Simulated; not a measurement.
**BGeC (doublet): RPA-PBE over vertical spin and charge gaps, cc-pVTZ**

Aim: run BGeC (doublet) with these functionals over vertical spin and charge gaps, and hold them against the top wave-function level at the same points.

Program: an electronic-structure code, Gaussian basis. Level of theory: cc-pVTZ, all electrons in the functionals, frozen cores in the correlation of double hybrids and RPA. These are calculated values, not measurements.

The runs, in order: RPA-PBE, at charge 0, doublet; charge 0, quartet; charge 1, singlet; charge 1, triplet.

5 further runs of the same task are left out: 5 set aside as unsound or not needed.

## Step 1: The geometry

The geometry is a PBE0/def2-TZVP stationary point (not a proven minimum). No spin-orbit coupling is included. The filled d shell of Ge may be among the frozen orbitals whatever the setting's name suggests; the logs give the count.

3 atoms, charge 0, spin multiplicity 2.

Atoms are counted from 1 here; the program's logs count them from 0.

Bond lengths: B1–Ge2 1.889 Å, Ge2–C3 1.826 Å. Angles: B1–Ge2–C3 180.0°.

No dispersion term is added.

The geometry shown and the zero of energy belong to the point charge 0, doublet. The yardstick, UCCSD(T), and other wave-function levels (R restricted, U unrestricted, valence and pair active spaces) come from earlier runs.

## Step 2: RPA-PBE, charge 0, doublet

File in.yaml:

```yaml
crystal:
  periodic: [false, false, false]
  atoms:
    - {symbol: B, position_ang: [0.000000, 0.000000, 1.868135]}
    - {symbol: Ge, position_ang: [0.000000, 0.000000, -0.020967]}
    - {symbol: C, position_ang: [0.000000, 0.000000, -1.847168]}
basis:
  gaussian: {orbitals: cc-pVTZ}
magnetization: {spin_polarized: true, initial_magnetization: 1}
hamiltonian: {xc: {name: PBE}}
correlation: {method: rpa, electrons: outside_noble_gas}
```

Command:

```console
> dft run in.yaml --threads 2 --pin off --events-out ev --progress --plain --max-ram 24576MiB --backend cuda --devices 0, --max-vram 18GiB
```

The log of the run:

```text
Functional definition: PBE
  name "PBE"
  cite "Perdew, Burke & Ernzerhof, Phys. Rev. Lett. 77, 3865 (1996) doi:10.1103/PhysRevLett.77.3865"
  parent pbe
  parameter kappa = 0.804
  parameter beta = 0.06672455060314922
  exchange = pbe_x(kappa = kappa, mu = beta*pi^2/3)
  correlation = pbe_c(beta = beta)
646 factors; integrals over basis functions are off by at most 1.2e-3 eV
mean field evaluation 1: about -58191.0434 eV, gradient 6.3e1 eV
mean field evaluation 2: about -58191.0405 eV, gradient 6.3e1 eV
mean field evaluation 4: about -58194.2149 eV, gradient 4.9e1 eV
mean field evaluation 8: about -58196.9462 eV, gradient 5.5e1 eV
mean field evaluation 16: about -58213.0033 eV, gradient 7.8e-5 eV
mean field evaluation 32: about -58213.0032 eV, gradient 6.5e-2 eV
mean field evaluation 64: about -58202.0727 eV, gradient 2.1e1 eV
mean field evaluation 96: about -58205.9912 eV, gradient 1.6e1 eV
mean field evaluation 128: about -58210.5589 eV, gradient 1.1e0 eV
mean field evaluation 160: about -58212.7424 eV, gradient 3.7e0 eV
mean field evaluation 192: about -58211.7298 eV, gradient 7.0e-1 eV
mean field evaluation 224: about -58211.9624 eV, gradient 2.0e-1 eV
mean field evaluation 256: about -58191.7065 eV, gradient 4.2e1 eV
mean field -58213.00330612 eV, -2139.2884133092 hartree, gradient 2.1e-6 eV, S^2 1.306560; 17 other end points of the search recorded, 0 dependent functions left out
16 core orbitals not correlated: weight in the atoms' cores, before any rotation towards them, 0.995 or more for the frozen orbitals, at most 0.003 for the correlated occupied ones
reference -58166.44212754 eV, -2137.5773215566 hartree; 6, 5 occupied and 81, 82 virtual orbitals, 646 factors
Total energy: -58182.01190019 eV, -2138.1495001477 hartree
```

Run time: 48 s. Hardware: 1 × H100 (card shared with other runs) with 2 threads of AMD EPYC 7R13, shared host; peak host memory 0.85 GiB.

From the report: ⟨S²⟩ of the determinant 1.307 (pure doublet: 0.75). The determinant is far from a pure spin state, so its energy mixes those of several spin states (harmless only where they are near-degenerate, as at dissociation).

## Step 3: RPA-PBE, charge 0, quartet

Changes to in.yaml since step 2:

```diff
@@ -8,3 +8,3 @@
   gaussian: {orbitals: cc-pVTZ}
-magnetization: {spin_polarized: true, initial_magnetization: 1}
+magnetization: {spin_polarized: true, initial_magnetization: 3}
 hamiltonian: {xc: {name: PBE}}
```

The command is unchanged.

The log of the run, cut to the lines that bear on the results:

```text
Functional definition: PBE
  name "PBE"
  cite "Perdew, Burke & Ernzerhof, Phys. Rev. Lett. 77, 3865 (1996) doi:10.1103/PhysRevLett.77.3865"
  parent pbe
[...]
646 factors; integrals over basis functions are off by at most 1.2e-3 eV
[...]
mean field -58212.14074556 eV, -2139.2567147931 hartree, gradient 6.6e-6 eV, S^2 3.763442; 11 other end points of the search recorded, 0 dependent functions left out
16 core orbitals not correlated: weight in the atoms' cores, before any rotation towards them, 0.997 or more for the frozen orbitals, at most 0.003 for the correlated occupied ones
reference -58166.42526057 eV, -2137.5767017070 hartree; 7, 4 occupied and 80, 83 virtual orbitals, 646 factors
Total energy: -58181.13920752 eV, -2138.1174292838 hartree
```

Run time: 18 s. Hardware: 1 × H100 (card shared with other runs) with 2 threads of AMD EPYC 7R13, shared host; peak host memory 0.85 GiB.

From the report: ⟨S²⟩ of the determinant 3.763 (pure quartet: 3.75).

From charge 0, doublet: +84.2 kJ/mol.

## Step 4: RPA-PBE, charge 1, singlet

Changes to in.yaml since step 3:

```diff
@@ -8,3 +8,4 @@
   gaussian: {orbitals: cc-pVTZ}
-magnetization: {spin_polarized: true, initial_magnetization: 3}
+total_charge: 1
+magnetization: {spin_polarized: true, initial_magnetization: 0}
 hamiltonian: {xc: {name: PBE}}
```

Command:

```console
> dft run in.yaml --threads 1 --pin off --events-out ev --progress --plain --max-ram 4096MiB --backend cpu
```

The log of the run, cut to the lines that bear on the results:

```text
Functional definition: PBE
  name "PBE"
  cite "Perdew, Burke & Ernzerhof, Phys. Rev. Lett. 77, 3865 (1996) doi:10.1103/PhysRevLett.77.3865"
  parent pbe
[...]
646 factors; integrals over basis functions are off by at most 1.2e-3 eV
[...]
mean field -58203.57417895 eV, -2138.9418992767 hartree, gradient 1.7e-6 eV, S^2 1.701445; 17 other end points of the search recorded, 0 dependent functions left out
16 core orbitals not correlated: weight in the atoms' cores, before any rotation towards them, 0.995 or more for the frozen orbitals, at most 0.003 for the correlated occupied ones
reference -58158.98604577 eV, -2137.3033156053 hartree; 5, 5 occupied and 82, 82 virtual orbitals, 646 factors
Total energy: -58172.33631992 eV, -2137.7939291312 hartree
```

Wall time 32 s (1 thread of AMD EPYC 7R13, shared host).

From the report: ⟨S²⟩ of the determinant 1.701 (pure singlet: 0.00). The determinant is far from a pure spin state, so its energy mixes those of several spin states (harmless only where they are near-degenerate, as at dissociation).

From charge 0, doublet: +933.6 kJ/mol.

## Step 5: RPA-PBE, charge 1, triplet

Changes to in.yaml since step 4:

```diff
@@ -9,3 +9,3 @@
 total_charge: 1
-magnetization: {spin_polarized: true, initial_magnetization: 0}
+magnetization: {spin_polarized: true, initial_magnetization: 2}
 hamiltonian: {xc: {name: PBE}}
```

Command:

```console
> dft run in.yaml --threads 2 --pin off --events-out ev --progress --plain --max-ram 24576MiB --backend cuda --devices 0, --max-vram 18GiB
```

The log of the run, cut to the lines that bear on the results:

```text
Functional definition: PBE
  name "PBE"
  cite "Perdew, Burke & Ernzerhof, Phys. Rev. Lett. 77, 3865 (1996) doi:10.1103/PhysRevLett.77.3865"
  parent pbe
[...]
646 factors; integrals over basis functions are off by at most 1.2e-3 eV
[...]
mean field -58203.54423969 eV, -2138.9407990295 hartree, gradient 6.2e-6 eV, S^2 2.141648; 12 other end points of the search recorded, 0 dependent functions left out
16 core orbitals not correlated: weight in the atoms' cores, before any rotation towards them, 0.996 or more for the frozen orbitals, at most 0.004 for the correlated occupied ones
reference -58157.87439376 eV, -2137.2624631474 hartree; 6, 4 occupied and 81, 83 virtual orbitals, 646 factors
Total energy: -58172.53109702 eV, -2137.8010870577 hartree
```

It took 15 s on 1 × H100 (card shared with other runs) with 2 threads of AMD EPYC 7R13, shared host; peak host memory 0.85 GiB.

From the report: ⟨S²⟩ of the determinant 2.142 (pure triplet: 2.00).

From charge 0, doublet: +914.8 kJ/mol.

## Step 6: Against the wave-function levels

No level is safe as a reference over these points; UCCSD(T) serves as a yardstick only. It comes from earlier runs at the same points. Energies in kJ/mol, counted from charge 0, doublet; blanks weren't run or aren't comparable.

```csv
level,doublet to quartet,ionisation to the singlet cation,ionisation to the triplet cation
UCCSD(T),72.6,896.5,898.5
RPA-PBE,84.2,933.6,914.8
```

Largest miss and mean time a point (UCCSD(T) took 47 s a point; shared hosts):

```csv
level,largest miss (kJ/mol),where,time a point
RPA-PBE,+37.0,ionisation to the singlet cation,28 s
```

## Step 7: Results

```
                                  quantity                                            value
              doublet to quartet, UCCSD(T)                                      72.6 kJ/mol
ionisation to the singlet cation, UCCSD(T)                                     896.5 kJ/mol
ionisation to the triplet cation, UCCSD(T)                                     898.5 kJ/mol
                     largest miss, RPA-PBE  +37.0 kJ/mol (ionisation to the singlet cation)
```

What this shows: RPA-PBE strays by up to 37.0 kJ/mol, at ionisation to the singlet cation. RPA-PBE clearly breaks the spin symmetry at some points (⟨S²⟩ up to 1.70 above the pure value), so energy there is bought with a mixed spin. Functionals and the yardstick converge differently with the basis, so part of each miss in cc-pVTZ is the basis. The yardstick itself may be off where one determinant is a poor start.
